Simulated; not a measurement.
# KRb2AsF6: normal modes, part 2 of 2

This session takes KRb2AsF6 and sets out to relax the cell and get the zone-centre phonons.

DFT PBEsol, scalar-relativistic, plane waves, PAW.

### 4 The undisturbed cell

The input, input.yaml:

```yaml
crystal:
  lattice:
    - [0.0, 4.5391449497, 4.5391449497]
    - [4.5391449497, 0.0, 4.5391449497]
    - [4.5391449497, 4.5391449497, 0.0]
  atoms:
    - { symbol: K, position: [0.5, 0.5, 0.5] }
    - { symbol: Rb, position: [0.75, 0.75, 0.75] }
    - { symbol: Rb, position: [0.25, 0.25, 0.25] }
    - { symbol: As, position: [0.0, 0.0, 0.0] }
    - { symbol: F, position: [0.7744097056, 0.2255902944, 0.2255902944] }
    - { symbol: F, position: [0.2255902944, 0.2255902944, 0.7744097056] }
    - { symbol: F, position: [0.2255902944, 0.7744097056, 0.7744097056] }
    - { symbol: F, position: [0.2255902944, 0.7744097056, 0.2255902944] }
    - { symbol: F, position: [0.7744097056, 0.2255902944, 0.7744097056] }
    - { symbol: F, position: [0.7744097056, 0.7744097056, 0.2255902944] }
basis:
  ecutwfc: 420
kpoints:
  mp_grid: { grid: [4, 4, 4] }
hamiltonian:
  xc: pbesol
scf:
  occupations: { method: gaussian, width: 0.05 }
output:
  forces: true
  stress: true
  eigenvalues: true
  write_density: true
  write_potential: true
  elf: true
  volumetric_format: npy
```

On the command line:

```console
dft run input.yaml --threads 2 --pin off --max-ram 5120MiB --backend cpu --events-out ev --progress --plain --runs-dir out
```

Output, shortened:

```text
Warning: RAYON_NUM_THREADS=2 ignored (pool sized by the plan → 2); use --threads N
[...]
Pseudopotentials: kind: paw
Pseudopotential: K, paw, valence charge 9, recommended cutoff 420 eV (normal), K.paw
Pseudopotential: Rb, paw, valence charge 9, recommended cutoff 420 eV (normal), Rb.paw
Pseudopotential: As, paw, valence charge 15, recommended cutoff 420 eV (normal), As.paw
Pseudopotential: F, paw, valence charge 7, recommended cutoff 420 eV (normal), F.paw
Functional definition: PBEsol
[...]
Crystal: 10 atoms, lattice volume = 187.048 Å³
Basis set: ecut = 420 eV, 3695 PW (Γ), exchange–correlation on 90×90×90 points (8 copies of the dense FFT grid, shifted against one another)
Bands: 52, of which v1, the nominal top of the filled ones, is band 42 counted from 1 (41 counted from 0)
Symmetry: 48 space group operations
Space group: Fm-3m (ITA 225), of the structure as read, at distance tolerance 5.7e-5 Å
[...]
SCF iter   7: F=-17574.062186 eV  HF=-17574.062186 eV  |F-HF|=2.23e-8  |Δ(HF+E_count)|=   4.19e-7  Δρ=3.19e-6  dr2=2.26e-8  ethr=1.19e-10  ⟨swp⟩=15.4  Hψ=3417  notcnv=0
[...]
SCF converged after 7 iterations
Free energy (F): -17574.062186 eV
[...]
E sigma→0 (E₀):  -17574.062186 eV
Fermi energy:    6.143462 eV
[...]
--- Forces (eV/Å), atoms counted from 1 ---
  atom   1  K      0.00000000    -0.00000000    -0.00000000
  atom   2  Rb    -0.00000000    -0.00000000     0.00000000
  atom   3  Rb    -0.00000000     0.00000000     0.00000000
  atom   4  As    -0.00000000     0.00000000    -0.00000000
  atom   5  F      0.00039358    -0.00000000     0.00000000
  atom   6  F      0.00000000    -0.00000000     0.00039358
  atom   7  F     -0.00039358     0.00000000    -0.00000000
  atom   8  F      0.00000000     0.00039358    -0.00000000
[...]
--- Stress (GPa, compression-positive) ---
       -0.000505       0.000000      -0.000000
        0.000000      -0.000505       0.000000
       -0.000000       0.000000      -0.000505
  P = ⅓ Tr σ = -0.0005 GPa (-0.005 kbar)
--- Band table (eV; the first three rows and the last of 8) ---
[...]
```

Run time: 2.9 s. Hardware: 2 threads of Arm Neoverse V2, shared host; peak memory 0.5 GiB.

Axes a, b and c in the maps are those of this run's conventional cell (a, b, c = 9.078, 9.078, 9.078 Å).

Density in a lattice plane of the grid's cell (edges 9.08 and 9.08 Å, at 0.000 of the third edge), which holds K and As and F.

Ten even steps from '0' (0.01 e/Å³) to '9' (33.75 e/Å³):
```
210001100000100000110001
000000000000000000000000
000000000000000000000000
210000000000000000000001
310000000001310000000001
000000000001210000000000
000000000000000000000000
000000000000000000000000
100000110001210001100000
110000330003930003300001
100000110001210001100000
000000000000000000000000
000000000000000000000000
000000000001210000000000
310000000001310000000001
210000000000000000000001
000000000000000000000000
000000000000000000000000
210001100000100000110001
930003300001110000330003
```
Columns run along the first of these edges and rows up along the second, over one cell in 24 and 20 even steps from the bottom left corner. Atoms in the plane (fractional): K at (0.00, 0.50), K at (0.50, 0.00), As at (0.00, 0.00), As at (0.50, 0.50), F at (0.23, 0.00), F at (0.73, 0.50), F at (0.00, 0.23), F at (0.50, 0.73), F at (0.27, 0.50), F at (0.77, 0.00), F at (0.00, 0.77), F at (0.50, 0.27).

ELF in the same plane.

Values, 12 rows by 12 columns:
```
0.54 0.32 0.50 0.76 0.13 0.55 0.86 0.56 0.13 0.76 0.50 0.32
0.76 0.50 0.02 0.06 0.01 0.13 0.30 0.13 0.01 0.06 0.02 0.50
0.60 0.76 0.06 0.00 0.06 0.76 0.60 0.76 0.06 0.00 0.06 0.76
0.30 0.13 0.01 0.06 0.02 0.50 0.76 0.50 0.02 0.06 0.01 0.13
0.86 0.55 0.13 0.76 0.50 0.32 0.54 0.32 0.50 0.76 0.13 0.56
0.53 0.86 0.30 0.60 0.76 0.54 0.81 0.54 0.76 0.60 0.30 0.86
0.86 0.56 0.13 0.76 0.50 0.32 0.54 0.32 0.50 0.76 0.13 0.55
0.30 0.13 0.01 0.06 0.02 0.50 0.76 0.50 0.02 0.06 0.01 0.13
0.60 0.76 0.06 0.00 0.06 0.76 0.60 0.76 0.06 0.00 0.06 0.76
0.76 0.50 0.02 0.06 0.01 0.13 0.30 0.13 0.01 0.06 0.02 0.50
0.54 0.32 0.50 0.76 0.13 0.56 0.86 0.55 0.13 0.76 0.50 0.32
0.81 0.54 0.76 0.60 0.30 0.86 0.53 0.86 0.30 0.60 0.76 0.54
```
Columns run along the first of these edges and rows up along the second, over one cell in 12 and 12 even steps from the bottom left corner. Atoms in the plane (fractional): K at (0.00, 0.50), K at (0.50, 0.00), As at (0.00, 0.00), As at (0.50, 0.50), F at (0.23, 0.00), F at (0.73, 0.50), F at (0.00, 0.23), F at (0.50, 0.73), F at (0.27, 0.50), F at (0.77, 0.00), F at (0.00, 0.77), F at (0.50, 0.27).

Both are smooth fields of the valence electrons: close to the nuclei they are not physical.

Maxima of ELF outside the ion cores: 0.83 in the shell around F, 0.6 Å from F; 0.83 beside F, off the lines to its neighbours, 0.6 Å from F; 0.64 beside As, off the lines to its neighbours, 0.7 Å from As.

The reference gives a free energy of -17574.0622 eV, pressure 0.00 GPa, largest force 0.000 eV/Å and gap on the mesh 4.49 eV.

### 5 Changed: ecutwfc 36.7 Ry

Changes to input.yaml since step 4:

```diff
@@ -17,3 +17,3 @@
 basis:
-  ecutwfc: 420
+  ecutwfc: "36.7 Ry"
 kpoints:
@@ -26,7 +26,3 @@
   forces: true
+  eigenvalues: true
   stress: true
-  eigenvalues: true
-  write_density: true
-  write_potential: true
-  elf: true
-  volumetric_format: npy
```

On the command line:

```console
dft run input.yaml --threads 2 --pin off --max-ram 5120MiB --backend cpu --events-out ev --progress --plain --runs-dir out
```

Output, shortened:

```text
Warning: RAYON_NUM_THREADS=2 ignored (pool sized by the plan → 2); use --threads N
[...]
[... 6 set-up lines as earlier in the session ...]
[...]
Crystal: 10 atoms, lattice volume = 187.048 Å³
Basis set: ecut = 499.3289376138798 eV, 4693 PW (Γ), exchange–correlation on 96×96×96 points (8 copies of the dense FFT grid, shifted against one another)
Bands: 52, of which v1, the nominal top of the filled ones, is band 42 counted from 1 (41 counted from 0)
[... 1 set-up line as earlier in the session ...]
[...]
SCF iter   7: F=-17574.092867 eV  HF=-17574.092867 eV  |F-HF|=2.57e-8  |Δ(HF+E_count)|=   4.15e-7  Δρ=3.24e-6  dr2=2.53e-8  ethr=1.19e-10  ⟨swp⟩=10.6  Hψ=1723  notcnv=0
[...]
SCF converged after 7 iterations
Free energy (F): -17574.092867 eV
[...]
E sigma→0 (E₀):  -17574.092867 eV
Fermi energy:    6.144752 eV
[...]
--- Forces (eV/Å), atoms counted from 1 ---
  atom   1  K      0.00000000    -0.00000000    -0.00000000
  atom   2  Rb    -0.00000000     0.00000000    -0.00000000
  atom   3  Rb    -0.00000000    -0.00000000    -0.00000000
  atom   4  As    -0.00000000     0.00000000     0.00000000
  atom   5  F      0.00117833    -0.00000000     0.00000000
  atom   6  F     -0.00000000    -0.00000000     0.00117833
  atom   7  F     -0.00117833     0.00000000    -0.00000000
  atom   8  F      0.00000000     0.00117833    -0.00000000
[...]
--- Stress (GPa, compression-positive) ---
        0.007491       0.000000      -0.000000
       -0.000000       0.007491       0.000000
        0.000000      -0.000000       0.007491
  P = ⅓ Tr σ = 0.0075 GPa (0.075 kbar)
--- Band table (eV; the first three rows and the last of 8) ---
[...]
```

Run time: 2.5 s. Hardware: 2 threads of Arm Neoverse V2, shared host; peak memory 0.54 GiB.

```tsv
run	ending	energy change	pressure (GPa)	gap (eV)	force (eV/Å)	cycles	time
step 4	converged	0	0.0	4.49	0.00	7	2.9 s
variant	converged	-3.1 meV/atom	0.0	4.49	0.00	7	2.5 s
```

Changing the cutoff moves the energy by -3.1 meV/atom. More plane waves (499.329 against 420 eV) lower the energy, so the reference carries about that much basis error.

### 6 Harmonic modes of this cell

Changes to input.yaml since step 4:

```diff
@@ -25,8 +25,8 @@
 output:
-  forces: true
-  stress: true
   eigenvalues: true
-  write_density: true
-  write_potential: true
-  elf: true
-  volumetric_format: npy
+phonons:
+  method: fd
+  supercell: [1, 1, 1]
+  amplitude: 0.02
+  eigenvectors: true
+  dielectric: false
```

On the command line:

```console
dft run input.yaml --threads 2 --pin off --max-ram 5120MiB --backend cpu --events-out ev --progress --plain --runs-dir out
```

Output, shortened:

```text
Warning: RAYON_NUM_THREADS=2 ignored (pool sized by the plan → 2); use --threads N
[...]
[... 6 set-up lines as earlier in the session ...]
[...]
Crystal: 10 atoms, lattice volume = 187.048 Å³
Basis set: ecut = 420 eV, 3695 PW (Γ), exchange–correlation on 90×90×90 points (8 copies of the dense FFT grid, shifted against one another)
Bands: 52, of which v1, the nominal top of the filled ones, is band 42 counted from 1 (41 counted from 0)
[... 1 set-up line as earlier in the session ...]
k-points: 8 of 64
[...]
  atom   8  F      0.00000000     0.00041360    -0.00000000
[...]
--- Band table (eV; the first three rows and the last of 8) ---
[...]
--- Phonons: 5 displaced members + reference (amplitude 0.02 Å, Σ member SCF iterations 43) ---
  symmetry images taken by strict's conditions (phonons.symmetry_images: auto; settled by no image being taken that strict refuses)
  ASR residual: 7.827e-3 → 0.000e0 eV/Å²; symmetrization residual: 3.408e-3 eV/Å²
  largest component of a force at the reference: 4.1e-4 eV/Å
  ASR residual per site (eV/Å²): 3.09e-3 2.52e-4 2.52e-4 7.83e-3 4.35e-3 4.35e-3 4.35e-3 4.35e-3 4.35e-3 4.35e-3
  Γ frequencies (cm⁻¹): -77.23 -77.23 -77.23 -31.04 -31.04 -31.04 0.00 0.00 0.00 36.46 36.46 36.46 89.14 89.14 89.14 94.56 94.56 94.56 174.88 174.88 174.88 211.97 211.97 211.97 301.53 301.53 301.53 347.39 347.39 486.46
  density of states and harmonic sums: on the 12×12×12 q-mesh, interpolated from the force constants of a 1×1×1 supercell (no non-analytic term)
  largest difference from the sums on the solved wave vectors: F 6.65e-1 eV, S 9.26e-4 and C_V 2.61e-4 eV/K
[...]
```

Run time: 31 s. Hardware: 2 threads of Arm Neoverse V2, shared host; peak memory 0.56 GiB.

The modes, lowest first (cm⁻¹, without the LO–TO term): 1: 77i, 2: 77i, 3: 77i, 4: 31i, 5: 31i, 6: 31i, 7: 0, 8: 0, 9: 0, 10: 36, 11: 36, 12: 36, 13: 89, 14: 89, 15: 89, 16: 95, 17: 95, 18: 95, 19: 175, 20: 175, 21: 175, 22: 212, 23: 212, 24: 212, 25: 302, 26: 302, 27: 302, 28: 347, 29: 347, 30: 486. Three modes near zero are the rigid translations.

### 7 What came out

This closing draws on all 2 parts. Changes of volume or cell count from the first structure of part 1.

| quantity | value |
| --- | --- |
| relaxed cell (conventional) | a = 9.078 Å, b = 9.078 Å, c = 9.078 Å, α = 90.00°, β = 90.00°, γ = 90.00° |
| space group (0.01 Å) | Fm-3m (No. 225) |
| volume | 18.70 Å³/atom |
| formation energy (elements from runs with the same settings, not shown) | -2.52 eV/atom |
| modes | 30 from 77i to 486 cm⁻¹ |
| step 5, run with ecutwfc 36.7 Ry (against step 4) | -3.1 meV/atom |

What this shows: The relaxed volume is 5.2 % smaller than at the start. 6 modes are unstable at this geometry, the strongest at 77i cm⁻¹.
